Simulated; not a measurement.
## CaMg: convergence with ecutfock ratio

CaMg:

```xyz
2
Lattice="3.9661 0.0000 0.0000 0.0000 3.9661 0.0000 0.0000 0.0000 3.9661" Properties=species:S:1:pos:R:3 pbc="T T T"
Ca    0.0000    0.0000    0.0000
Mg    1.9831    1.9831    1.9831
```

The cell comes from a database or a generator and needn't be the stable form of this composition.

| Quantity | Value |
| --- | --- |
| Program | unnamed code |
| Task | convergence study |
| Functional | HSE06 |
| Potentials or basis | built-in PAW |
| Cutoff | 420 eV |
| Density cutoff | 1680 eV |
| k mesh | 4 × 4 × 4 |
| Occupations | gaussian, width 0.1 eV |
| Spin | no spin polarisation |

These are the settings of the first run; the series varies ecutfock ratio, with any setting tied to it.

Hardware: 2 threads of Arm Neoverse V2, on a shared host.

Q: The values tried are 1, 2, 3, 4, loosest first. From which on does the energy stay within 1 meV/atom of the tightest run that finished?

A: From 2 on.

```tsv
ecutfock ratio	energy less the tightest run, at zero smearing (meV/atom)	SCF cycles	CPU time (s)	peak memory (GiB)
1	18.07	15	10	0.55
2	0.08	15	13	0.64
3	0.00	15	14	0.69
4	0.00	15	15	0.74
```

The tightest run that finished is the yardstick and may itself not be fully converged.

Caveat, for the tightest run too: the k mesh is coarse (spacing up to 0.40 Å⁻¹), so the values aren't converged, least of all with exact exchange.
